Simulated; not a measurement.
**CuO2: energy against volume**

The task, for CuO2: follow the energy without spin against volume.

Computed with an electronic-structure code (DFT PBEsol, scalar-relativistic, plane waves, PAW, unless a step's input says otherwise).

1 further run of the same task is left out (set aside as unsound or not needed). Runs told in other sessions of the task aren't counted.

**1. The starting structure**

The structure is orthorhombic, space group Cmcm (No. 63). Conventional cell: a = 2.825 Å, b = 10.421 Å, c = 4.343 Å, α = 90.00°, β = 90.00°, γ = 90.00°. Around Cu (site symmetry m2m) lie 6 O at 1.86 to 2.22 Å. O (site symmetry m2m) is surrounded by 2 Cu at 1.86 Å. O (site symmetry m2m) has 4 Cu at 1.90 to 2.22 Å in its first shell of neighbours.

Structure file:

```
CELL_PARAMETERS angstrom
1.41261 -5.21075 0.00000
1.41261 5.21075 0.00000
0.00000 0.00000 4.34342
ATOMIC_POSITIONS crystal
Cu 0.83275 0.16725 0.25000
Cu 0.16725 0.83275 0.75000
O 0.44851 0.55149 0.25000
O 0.55149 0.44851 0.75000
O 0.21103 0.78897 0.25000
O 0.78897 0.21103 0.75000
```

The structure comes from the Materials Project (structure only); it is used as listed.

**2. The base run, which the others are set against**

Input file input.yaml:

```yaml
crystal:
  lattice:
    - [1.412615, -5.210747, 0.0]
    - [1.412615, 5.210747, 0.0]
    - [0.0, 0.0, 4.343424]
  atoms:
    - { symbol: Cu, position: [0.832747, 0.167253, 0.25] }
    - { symbol: Cu, position: [0.167253, 0.832747, 0.75] }
    - { symbol: O, position: [0.448514, 0.551486, 0.25], spin: 0.35 }
    - { symbol: O, position: [0.551486, 0.448514, 0.75], spin: 0.35 }
    - { symbol: O, position: [0.21103, 0.78897, 0.25] }
    - { symbol: O, position: [0.78897, 0.21103, 0.75] }
basis:
  ecutwfc: 420
kpoints:
  mp_grid: { grid: [14, 14, 8] }
hamiltonian:
  xc: pbesol
scf:
  occupations: { method: gaussian, width: 0.1 }
output:
  forces: true
  stress: true
  eigenvalues: true
  populations: true
magnetization:
  spin_polarized: true
```

It was run beforehand and gave: -2568.5107 eV/atom at zero smearing, pressure -8.26 GPa, largest force 0.536 eV/Å, no gap on the mesh, site moments O +0.35 (×2) μB, in 21 SCF cycles and 2.3 min.

**3. V/V0 = 0.8, start: no spin polarisation**

Input file input.yaml:

```yaml
crystal:
  lattice:
    - [1.311355602, -4.837229018, 0.0]
    - [1.311355602, 4.837229018, 0.0]
    - [0.0, 0.0, 4.0320776676]
  atoms:
    - { symbol: Cu, position: [0.832747, 0.167253, 0.25] }
    - { symbol: Cu, position: [0.167253, 0.832747, 0.75] }
    - { symbol: O, position: [0.448514, 0.551486, 0.25] }
    - { symbol: O, position: [0.551486, 0.448514, 0.75] }
    - { symbol: O, position: [0.21103, 0.78897, 0.25] }
    - { symbol: O, position: [0.78897, 0.21103, 0.75] }
basis:
  ecutwfc: 420
kpoints:
  mp_grid: { grid: [14, 14, 8] }
hamiltonian:
  xc: pbesol
scf:
  occupations: { method: gaussian, width: 0.1 }
  lower_state_search: "off"
output:
  forces: true
  stress: true
  eigenvalues: true
```

Command:

```sh
$ dft run input.yaml --threads 1 --pin off --max-ram 2560MiB --backend cpu --events-out ev --progress --plain --runs-dir out
```

The log of the run, shortened:

```text
Warning: RAYON_NUM_THREADS=1 ignored (pool sized by the plan → 1); use --threads N
[...]
Pseudopotentials: kind: paw
Pseudopotential: Cu, paw, valence charge 19, recommended cutoff 420 eV (normal), Cu.paw
Pseudopotential: O, paw, valence charge 6, recommended cutoff 420 eV (normal), O.paw
Functional definition: PBEsol
[...]
Crystal: 6 atoms, lattice volume = 51.154 Å³
Basis set: ecut = 420 eV, 993 PW (Γ), exchange–correlation on 72×72×54 points (8 copies of the dense FFT grid, shifted against one another)
Bands: 38, of which v1, the nominal top of the filled ones, is band 31 counted from 1 (30 counted from 0)
Symmetry: 8 space group operations
Space group: Cmcm (ITA 63), of the structure as read, at distance tolerance 3.7e-5 Å
k-points: 285 of 1568
[...]
SCF iter   1: F=—  HF=-15410.114952 eV  |F-HF|=—  |Δ(HF+E_count)|=         —  Δρ=2.80e-2  dr2=3.43e-1  ethr=1.77e-3  ⟨swp⟩=5.6  Hψ=41786  notcnv=0
[...]
SCF iter   9: F=-15410.057833 eV  HF=-15410.057833 eV  |F-HF|=1.02e-8  |Δ(HF+E_count)|=   1.77e-7  Δρ=9.21e-6  dr2=2.59e-8  ethr=1.61e-10  ⟨swp⟩=7.6  Hψ=49414  notcnv=0
[...]
SCF converged after 9 iterations
Free energy (F): -15410.057833 eV
[...]
E sigma→0 (E₀):  -15410.048210 eV
Entropy (-TS):   -0.019246 eV (-3.208 meV/atom)
Fermi energy:    11.425508 eV
[...]
--- Forces (eV/Å), atoms counted from 1 ---
  atom   1  Cu     0.00000000    -0.38443813     0.00000000
  atom   2  Cu     0.00000000     0.38443813     0.00000000
  atom   3  O      0.00000000    -2.71786591     0.00000000
  atom   4  O      0.00000000     2.71786591     0.00000000
  atom   5  O      0.00000000     2.36031418     0.00000000
  atom   6  O      0.00000000    -2.36031418     0.00000000
[...]
--- Stress (GPa, compression-positive) ---
       57.678717       0.000000       0.000000
        0.000000      46.358594       0.000000
        0.000000       0.000000      28.275351
  P = ⅓ Tr σ = 44.1042 GPa (441.042 kbar)
--- Band table (eV; the first three rows and the last of 285) ---
[...]
```

Run time: 26 s. Hardware: 1 thread of Intel Xeon at 2.70GHz, shared host; peak memory 0.66 GiB.

This run gives -2568.3414 eV/atom at zero smearing, pressure 44.10 GPa, largest force 2.718 eV/Å and no gap on the mesh.

**4. V/V0 = 0.86, start: no spin polarisation**

Changes to input.yaml since step 3:

```diff
@@ -2,5 +2,5 @@
   lattice:
-    - [1.311355602, -4.837229018, 0.0]
-    - [1.311355602, 4.837229018, 0.0]
-    - [0.0, 0.0, 4.0320776676]
+    - [1.343352426, -4.9552564737, 0.0]
+    - [1.343352426, 4.9552564737, 0.0]
+    - [0.0, 0.0, 4.1304595856]
   atoms:
```

Command:

```sh
$ dft run input.yaml --threads 1 --pin off --max-ram 2560MiB --backend cpu --events-out ev --progress --plain --runs-dir out
```

The log of the run, shortened:

```text
Warning: RAYON_NUM_THREADS=1 ignored (pool sized by the plan → 1); use --threads N
[...]
[... 4 set-up lines as earlier in the session ...]
[...]
Crystal: 6 atoms, lattice volume = 54.990 Å³
Basis set: ecut = 420 eV, 1081 PW (Γ), exchange–correlation on 72×72×60 points (8 copies of the dense FFT grid, shifted against one another)
Bands: 38, of which v1, the nominal top of the filled ones, is band 31 counted from 1 (30 counted from 0)
[... 1 set-up line as earlier in the session ...]
Space group: Cmcm (ITA 63), of the structure as read, at distance tolerance 3.8e-5 Å
k-points: 285 of 1568
[...]
SCF iter   1: F=—  HF=-15410.868446 eV  |F-HF|=—  |Δ(HF+E_count)|=         —  Δρ=2.36e-2  dr2=2.43e-1  ethr=1.77e-3  ⟨swp⟩=5.5  Hψ=41380  notcnv=0
[...]
SCF iter   9: F=-15410.822368 eV  HF=-15410.822368 eV  |F-HF|=2.29e-8  |Δ(HF+E_count)|=   9.35e-8  Δρ=9.75e-6  dr2=3.32e-8  ethr=1.61e-10  ⟨swp⟩=7.3  Hψ=44221  notcnv=0
[...]
SCF converged after 9 iterations
Free energy (F): -15410.822368 eV
[...]
E sigma→0 (E₀):  -15410.812010 eV
Entropy (-TS):   -0.020716 eV (-3.453 meV/atom)
Fermi energy:    9.996772 eV
[...]
--- Forces (eV/Å), atoms counted from 1 ---
  atom   1  Cu     0.00000000    -0.23375281     0.00000000
  atom   2  Cu     0.00000000     0.23375281     0.00000000
  atom   3  O      0.00000000    -1.48880197     0.00000000
  atom   4  O      0.00000000     1.48880197     0.00000000
  atom   5  O      0.00000000     1.21003372     0.00000000
  atom   6  O      0.00000000    -1.21003372     0.00000000
[...]
--- Stress (GPa, compression-positive) ---
       28.011930       0.000000       0.000000
        0.000000      22.601499       0.000000
        0.000000       0.000000      12.849178
  P = ⅓ Tr σ = 21.1542 GPa (211.542 kbar)
--- Band table (eV; the first three rows and the last of 285) ---
[...]
```

It took 28 s on 1 thread of Intel Xeon at 2.70GHz, shared host; peak memory 0.68 GiB.

This run gives -2568.4687 eV/atom at zero smearing, pressure 21.15 GPa, largest force 1.489 eV/Å and no gap on the mesh.

**5. V/V0 = 0.92, start: no spin polarisation**

Changes to input.yaml since step 4:

```diff
@@ -2,5 +2,5 @@
   lattice:
-    - [1.343352426, -4.9552564737, 0.0]
-    - [1.343352426, 4.9552564737, 0.0]
-    - [0.0, 0.0, 4.1304595856]
+    - [1.3738935647, -5.0679143085, 0.0]
+    - [1.3738935647, 5.0679143085, 0.0]
+    - [0.0, 0.0, 4.2243656499]
   atoms:
```

Command:

```sh
$ dft run input.yaml --threads 1 --pin off --max-ram 2560MiB --backend cpu --events-out ev --progress --plain --runs-dir out
```

The log of the run, shortened:

```text
[...]
SCF converged after 9 iterations
Free energy (F): -15411.126937 eV
[...]
E sigma→0 (E₀):  -15411.115778 eV
Entropy (-TS):   -0.022316 eV (-3.719 meV/atom)
Fermi energy:    8.757841 eV
[...]
--- Forces (eV/Å), atoms counted from 1 ---
  atom   1  Cu    -0.00000000    -0.11879400     0.00000000
  atom   2  Cu     0.00000000     0.11879400     0.00000000
  atom   3  O      0.00000000    -0.55238786     0.00000000
  atom   4  O     -0.00000000     0.55238786    -0.00000000
  atom   5  O     -0.00000000     0.33061643    -0.00000000
  atom   6  O      0.00000000    -0.33061643     0.00000000
[...]
--- Stress (GPa, compression-positive) ---
        7.354944       0.000000      -0.000000
        0.000000       6.046752      -0.000000
       -0.000000      -0.000000       2.319465
  P = ⅓ Tr σ = 5.2404 GPa (52.404 kbar)
--- Band table (eV; the first three rows and the last of 285) ---
[...]
```

Run time: 30 s. Hardware: 1 thread of Intel Xeon at 2.70GHz, shared host; peak memory 0.7 GiB.

Read-out: -2568.5193 eV/atom at zero smearing, pressure 5.24 GPa, largest force 0.552 eV/Å and no gap on the mesh.

**6. V/V0 = 0.96, start: no spin polarisation**

Changes to input.yaml since step 5:

```diff
@@ -2,5 +2,5 @@
   lattice:
-    - [1.3738935647, -5.0679143085, 0.0]
-    - [1.3738935647, 5.0679143085, 0.0]
-    - [0.0, 0.0, 4.2243656499]
+    - [1.3935232678, -5.1403228671, 0.0]
+    - [1.3935232678, 5.1403228671, 0.0]
+    - [0.0, 0.0, 4.2847218851]
   atoms:
```

Command:

```sh
$ dft run input.yaml --threads 1 --pin off --max-ram 2560MiB --backend cpu --events-out ev --progress --plain --runs-dir out
```

The log of the run, shortened:

```text
Warning: RAYON_NUM_THREADS=1 ignored (pool sized by the plan → 1); use --threads N
[...]
[... 4 set-up lines as earlier in the session ...]
[...]
Crystal: 6 atoms, lattice volume = 61.384 Å³
Basis set: ecut = 420 eV, 1187 PW (Γ), exchange–correlation on 72×72×60 points (8 copies of the dense FFT grid, shifted against one another)
Bands: 38, of which v1, the nominal top of the filled ones, is band 31 counted from 1 (30 counted from 0)
[... 1 set-up line as earlier in the session ...]
Space group: Cmcm (ITA 63), of the structure as read, at distance tolerance 3.9e-5 Å
k-points: 285 of 1568
[...]
SCF iter   1: F=—  HF=-15411.178916 eV  |F-HF|=—  |Δ(HF+E_count)|=         —  Δρ=1.69e-2  dr2=9.75e-2  ethr=1.77e-3  ⟨swp⟩=5.4  Hψ=40891  notcnv=0
[...]
SCF iter   9: F=-15411.145718 eV  HF=-15411.145718 eV  |F-HF|=1.50e-8  |Δ(HF+E_count)|=   2.28e-8  Δρ=6.41e-6  dr2=1.82e-8  ethr=1.61e-10  ⟨swp⟩=7.8  Hψ=40163  notcnv=0
[...]
SCF converged after 9 iterations
Free energy (F): -15411.145718 eV
[...]
E sigma→0 (E₀):  -15411.133994 eV
Entropy (-TS):   -0.023449 eV (-3.908 meV/atom)
Fermi energy:    8.020151 eV
[...]
--- Forces (eV/Å), atoms counted from 1 ---
  atom   1  Cu     0.00000000    -0.05811894     0.00000000
  atom   2  Cu     0.00000000     0.05811894     0.00000000
  atom   3  O      0.00000000    -0.05129950     0.00000000
  atom   4  O      0.00000000     0.05129950     0.00000000
  atom   5  O      0.00000000    -0.14049936     0.00000000
  atom   6  O      0.00000000     0.14049936     0.00000000
[...]
--- Stress (GPa, compression-positive) ---
       -2.839040       0.000000       0.000000
        0.000000      -2.137426       0.000000
        0.000000       0.000000      -2.762495
  P = ⅓ Tr σ = -2.5797 GPa (-25.797 kbar)
--- Band table (eV; the first three rows and the last of 285) ---
[...]
```

It took 30 s on 1 thread of Intel Xeon at 2.70GHz, shared host; peak memory 0.71 GiB.

Result: -2568.5223 eV/atom at zero smearing, pressure -2.58 GPa, largest force 0.140 eV/Å and no gap on the mesh.

**7. V/V0 = 1.04, start: no spin polarisation**

Changes to input.yaml since step 6:

```diff
@@ -2,5 +2,5 @@
   lattice:
-    - [1.3935232678, -5.1403228671, 0.0]
-    - [1.3935232678, 5.1403228671, 0.0]
-    - [0.0, 0.0, 4.2847218851]
+    - [1.4312041712, -5.279317324, 0.0]
+    - [1.4312041712, 5.279317324, 0.0]
+    - [0.0, 0.0, 4.4005808704]
   atoms:
@@ -25 +25,5 @@
   eigenvalues: true
+  write_density: true
+  write_potential: true
+  elf: true
+  volumetric_format: npy
```

Command:

```sh
$ dft run input.yaml --threads 1 --pin off --max-ram 2560MiB --backend cpu --events-out ev --progress --plain --runs-dir out
```

The log of the run, shortened:

```text
[...]
SCF converged after 10 iterations
Free energy (F): -15410.874107 eV
[...]
E sigma→0 (E₀):  -15410.861206 eV
Entropy (-TS):   -0.025802 eV (-4.300 meV/atom)
Fermi energy:    6.720272 eV
[...]
--- Forces (eV/Å), atoms counted from 1 ---
  atom   1  Cu     0.00000000     0.03294590     0.00000000
  atom   2  Cu     0.00000000    -0.03294590     0.00000000
  atom   3  O      0.00000000     0.72925145     0.00000000
  atom   4  O      0.00000000    -0.72925145     0.00000000
  atom   5  O      0.00000000    -0.87317171     0.00000000
  atom   6  O      0.00000000     0.87317171     0.00000000
[...]
--- Stress (GPa, compression-positive) ---
      -17.224941       0.000000       0.000000
        0.000000     -13.703628       0.000000
        0.000000       0.000000      -9.713539
  P = ⅓ Tr σ = -13.5474 GPa (-135.474 kbar)
--- Band table (eV; the first three rows and the last of 285) ---
[...]
```

It took 47 s on 1 thread of Intel Xeon at 2.70GHz, shared host; peak memory 0.73 GiB.

The maps below are laid out on this run's own conventional cell (a, b, c = 2.862, 10.559, 4.401 Å).

Density in a lattice plane of the grid's cell (edges 10.56 and 4.40 Å, at 0.000 of the third edge), which holds Cu and O.

Ten even steps from '0' (0.02 e/Å³) to '9' (61.87 e/Å³):
```
000000000000000000001000
000001000001000000029200
000000000000000000001000
000000000000000000000000
000010000000000000000000
000292000000010000010000
000010000000000000000000
000000000000000000000000
```
Columns run along the first of these edges and rows up along the second, over one cell in 24 and 8 even steps from the bottom left corner. Atoms in the plane (fractional): Cu at (0.17, 0.25), Cu at (0.83, 0.75), O at (0.55, 0.25), O at (0.45, 0.75), O at (0.79, 0.25), O at (0.21, 0.75).

ELF in the same plane.

Ten even steps from ' ' (0.01) to '@' (0.91):
```
      ==%%%%##--  ==%%@@%%--        ..::--::..  
    ..##@@==##++..****++@@**        ..++@@++..  
      ==%%%%##--  ==%%@@%%--        ..::--::..  
        ......      ::::  ::::      ......      
    ..::--::..        --%%@@%%==  --##%%%%==    
    ..++@@++..        **@@++****..++##==@@##..  
    ..::--::..        --%%@@%%==  --##%%%%==    
        ......      ::::  ::::      ......      
```
Columns run along the first of these edges and rows up along the second, over one cell in 24 and 8 even steps from the bottom left corner. Atoms in the plane (fractional): Cu at (0.17, 0.25), Cu at (0.83, 0.75), O at (0.55, 0.25), O at (0.45, 0.75), O at (0.79, 0.25), O at (0.21, 0.75).

Both are smooth fields of the valence electrons: close to the nuclei they are not physical.

The highest ELF values outside the cores: 0.87 beside O, off the lines to its neighbours, 0.6 Å from O; 0.86 in the shell around O, 0.6 Å from O; 0.82 on the O–Cu line, 0.6 Å from O.

Result: -2568.4769 eV/atom at zero smearing, pressure -13.55 GPa, largest force 0.873 eV/Å and no gap on the mesh.

**8. V/V0 = 1.1, start: no spin polarisation**

Changes to input.yaml since step 7:

```diff
@@ -2,5 +2,5 @@
   lattice:
-    - [1.4312041712, -5.279317324, 0.0]
-    - [1.4312041712, 5.279317324, 0.0]
-    - [0.0, 0.0, 4.4005808704]
+    - [1.4582143753, -5.3789505148, 0.0]
+    - [1.4582143753, 5.3789505148, 0.0]
+    - [0.0, 0.0, 4.4836302282]
   atoms:
@@ -25,5 +25 @@
   eigenvalues: true
-  write_density: true
-  write_potential: true
-  elf: true
-  volumetric_format: npy
```

Command:

```sh
$ dft run input.yaml --threads 1 --pin off --max-ram 2560MiB --backend cpu --events-out ev --progress --plain --runs-dir out
```

The log of the run, shortened:

```text
Warning: RAYON_NUM_THREADS=1 ignored (pool sized by the plan → 1); use --threads N
[...]
[... 4 set-up lines as earlier in the session ...]
[...]
Crystal: 6 atoms, lattice volume = 70.336 Å³
Basis set: ecut = 420 eV, 1355 PW (Γ), exchange–correlation on 80×80×60 points (8 copies of the dense FFT grid, shifted against one another)
Bands: 38, of which v1, the nominal top of the filled ones, is band 31 counted from 1 (30 counted from 0)
[... 1 set-up line as earlier in the session ...]
Space group: Cmcm (ITA 63), of the structure as read, at distance tolerance 4.1e-5 Å
k-points: 285 of 1568
[...]
SCF iter   1: F=—  HF=-15410.517014 eV  |F-HF|=—  |Δ(HF+E_count)|=         —  Δρ=1.61e-2  dr2=1.72e-1  ethr=1.77e-3  ⟨swp⟩=5.5  Hψ=41179  notcnv=0
[...]
SCF iter  10: F=-15410.482087 eV  HF=-15410.482087 eV  |F-HF|=2.95e-8  |Δ(HF+E_count)|=   1.76e-8  Δρ=6.80e-6  dr2=2.92e-8  ethr=1.61e-10  ⟨swp⟩=2.1  Hψ=31347  notcnv=0
[...]
SCF converged after 10 iterations
Free energy (F): -15410.482087 eV
[...]
E sigma→0 (E₀):  -15410.468258 eV
Entropy (-TS):   -0.027657 eV (-4.609 meV/atom)
Fermi energy:    5.874056 eV
[...]
--- Forces (eV/Å), atoms counted from 1 ---
  atom   1  Cu     0.00000000     0.08058369     0.00000000
  atom   2  Cu     0.00000000    -0.08058369     0.00000000
  atom   3  O      0.00000000     1.16607216     0.00000000
  atom   4  O      0.00000000    -1.16607216     0.00000000
  atom   5  O      0.00000000    -1.28184528     0.00000000
  atom   6  O      0.00000000     1.28184528     0.00000000
[...]
--- Stress (GPa, compression-positive) ---
      -24.269463       0.000000       0.000000
        0.000000     -19.373660       0.000000
        0.000000       0.000000     -12.947919
  P = ⅓ Tr σ = -18.8637 GPa (-188.637 kbar)
--- Band table (eV; the first three rows and the last of 285) ---
[...]
```

Wall time 38 s (1 thread of Intel Xeon at 2.70GHz, shared host); peak memory 0.77 GiB.

Result: -2568.4114 eV/atom at zero smearing, pressure -18.86 GPa, largest force 1.282 eV/Å and no gap on the mesh.

**9. V/V0 = 1.18, start: no spin polarisation**

Changes to input.yaml since step 8:

```diff
@@ -2,5 +2,5 @@
   lattice:
-    - [1.4582143753, -5.3789505148, 0.0]
-    - [1.4582143753, 5.3789505148, 0.0]
-    - [0.0, 0.0, 4.4836302282]
+    - [1.4927410729, -5.5063099766, 0.0]
+    - [1.4927410729, 5.5063099766, 0.0]
+    - [0.0, 0.0, 4.5897908503]
   atoms:
```

Command:

```sh
$ dft run input.yaml --threads 1 --pin off --max-ram 2560MiB --backend cpu --events-out ev --progress --plain --runs-dir out
```

The log of the run, shortened:

```text
Warning: RAYON_NUM_THREADS=1 ignored (pool sized by the plan → 1); use --threads N
[...]
[... 4 set-up lines as earlier in the session ...]
[...]
Crystal: 6 atoms, lattice volume = 75.452 Å³
Basis set: ecut = 420 eV, 1445 PW (Γ), exchange–correlation on 80×80×64 points (8 copies of the dense FFT grid, shifted against one another)
Bands: 38, of which v1, the nominal top of the filled ones, is band 31 counted from 1 (30 counted from 0)
[... 1 set-up line as earlier in the session ...]
Space group: Cmcm (ITA 63), of the structure as read, at distance tolerance 4.2e-5 Å
k-points: 285 of 1568
[...]
SCF iter   1: F=—  HF=-15409.842482 eV  |F-HF|=—  |Δ(HF+E_count)|=         —  Δρ=1.85e-2  dr2=3.16e-1  ethr=1.77e-3  ⟨swp⟩=5.6  Hψ=41360  notcnv=0
[...]
SCF iter  10: F=-15409.801589 eV  HF=-15409.801589 eV  |F-HF|=5.01e-8  |Δ(HF+E_count)|=   3.90e-8  Δρ=8.76e-6  dr2=5.15e-8  ethr=1.61e-10  ⟨swp⟩=6.4  Hψ=39857  notcnv=0
[...]
SCF converged after 10 iterations
Free energy (F): -15409.801589 eV
[...]
E sigma→0 (E₀):  -15409.786474 eV
Entropy (-TS):   -0.030230 eV (-5.038 meV/atom)
Fermi energy:    4.885406 eV
[...]
--- Forces (eV/Å), atoms counted from 1 ---
  atom   1  Cu     0.00000000     0.12455117     0.00000000
  atom   2  Cu     0.00000000    -0.12455117     0.00000000
  atom   3  O      0.00000000     1.60299148     0.00000000
  atom   4  O      0.00000000    -1.60299148     0.00000000
  atom   5  O      0.00000000    -1.68852044     0.00000000
  atom   6  O      0.00000000     1.68852044     0.00000000
[...]
--- Stress (GPa, compression-positive) ---
      -30.298946       0.000000       0.000000
        0.000000     -24.238461       0.000000
        0.000000       0.000000     -15.530510
  P = ⅓ Tr σ = -23.3560 GPa (-233.560 kbar)
--- Band table (eV; the first three rows and the last of 285) ---
[...]
```

Run time: 38 s. Hardware: 1 thread of Intel Xeon at 2.70GHz, shared host; peak memory 0.79 GiB.

This run gives -2568.2977 eV/atom at zero smearing, pressure -23.36 GPa, largest force 1.689 eV/Å and no gap on the mesh.

**10. The sweep of the volume side by side**

The cell is scaled evenly at fixed fractional positions; V0 is the volume of the base cell. Start: no spin polarisation.

| V/V0 | energy above the lowest (meV/atom) | pressure (GPa) |
| --- | --- | --- |
| 0.80 | 181 | 44.1 |
| 0.86 | 53.7 | 21.2 |
| 0.92 | 3.04 | 5.2 |
| 0.96 | 0.00 | -2.6 |
| 1.00 | 15.5 | -8.7 |
| 1.04 | 45.5 | -13.5 |
| 1.10 | 111 | -18.9 |
| 1.18 | 225 | -23.4 |

**11. What came out**

| quantity | value |
| --- | --- |
| lowest point, start “no spin polarisation” | V/V0 = 0.96 |

In words: For the start “no spin polarisation” the lowest point lies at V/V0 = 0.96. The pressure passes through zero near V/V0 = 0.947, about 10.09 Å³/atom. The base cell is magnetic, so this curve without spin is not the ground state's. The listed cell is far from this method's equilibrium (-8.3 GPa, forces up to 0.54 eV/Å), so its values are not those of the relaxed crystal. The final runs have no spin polarisation, so a magnetic state may lie lower.
